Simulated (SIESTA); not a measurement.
The system is TeAs.

```
Te As
1.0
     4.16852    0.00000    0.00000
     2.09953    3.61779    0.00000
     2.11279    1.21928    3.46617
Te As
1 1
Direct
  0.50000 0.50000 0.50000
  0.00000 0.00000 0.00000
```

The cell comes from a database or a generator and needn't be the stable form of this composition.

The cell isn't the ideal one: cell strained at random at fixed volume.

- Program: SIESTA 5.4.2
- Task: relaxation of cell and atoms
- Functional: PBE
- Potentials or basis: SG15 1.2 NC or PseudoDojo by element (PBE files)
- Basis: SZ (energy shift 0.005 Ry)
- Grid cutoff: 500 Ry
- Energy shift: 0.005 Ry
- k mesh: 8 × 8 × 8
- Occupations: fermi-dirac, width 0.05 eV
- Spin: no spin polarisation

At the start: pressure 6.3 GPa; volume 26.14 Å³/atom.

Q: Where does the relaxation end?

A: Over 10 steps the energy falls by 41.6 meV/atom and the volume is 28.43 Å³/atom (+8.8 %); space group Fm-3m (No. 225, to 0.05 Å).

The path:
| step | energy change (eV) | largest force (eV/Å) | pressure (GPa) | volume (Å³) |
| --- | --- | --- | --- | --- |
| 1 | 0.0000 | 0.0000 | 6.30 | 52.27 |
| 2 | -0.0101 | 0.0000 | 5.86 | 52.54 |
| 3 | -0.0822 | 0.0000 | 0.53 | 56.39 |
| 4 | -0.0829 | 0.0000 | 0.05 | 56.82 |
| 5 | -0.0817 | 0.0000 | -0.56 | 57.39 |
| 6 | -0.0800 | 0.0000 | -0.93 | 57.75 |
| 7 | -0.0811 | 0.0000 | -0.75 | 57.57 |
| 8 | -0.0816 | 0.0000 | -0.64 | 57.47 |
| 9 | -0.0831 | 0.0000 | 0.08 | 56.81 |
| 10 | -0.0831 | 0.0000 | 0.01 | 56.87 |

Final structure:
```yaml
crystal:
  lattice:
    - [4.31705, -0.00968, -0.01504]
    - [2.16593, 3.73405, -0.01519]
    - [2.17273, 1.24791, 3.51311]
  atoms:
    - { symbol: Te, position: [0.50000, 0.50000, 0.50000] }
    - { symbol: As, position: [0.00000, 0.00000, 0.00000] }
```

Caveat: the basis has no polarisation orbitals; the basis of atomic orbitals isn't converged, which shifts pressures, moduli and gaps.

Time and hardware: the PBE cell relaxation behind this (2 atoms in its input) took 23 s (wall time) on one thread of Arm Neoverse V2. The command was `siesta TeAs.fdf > TeAs.out 2>&1`. The host was shared with other jobs.
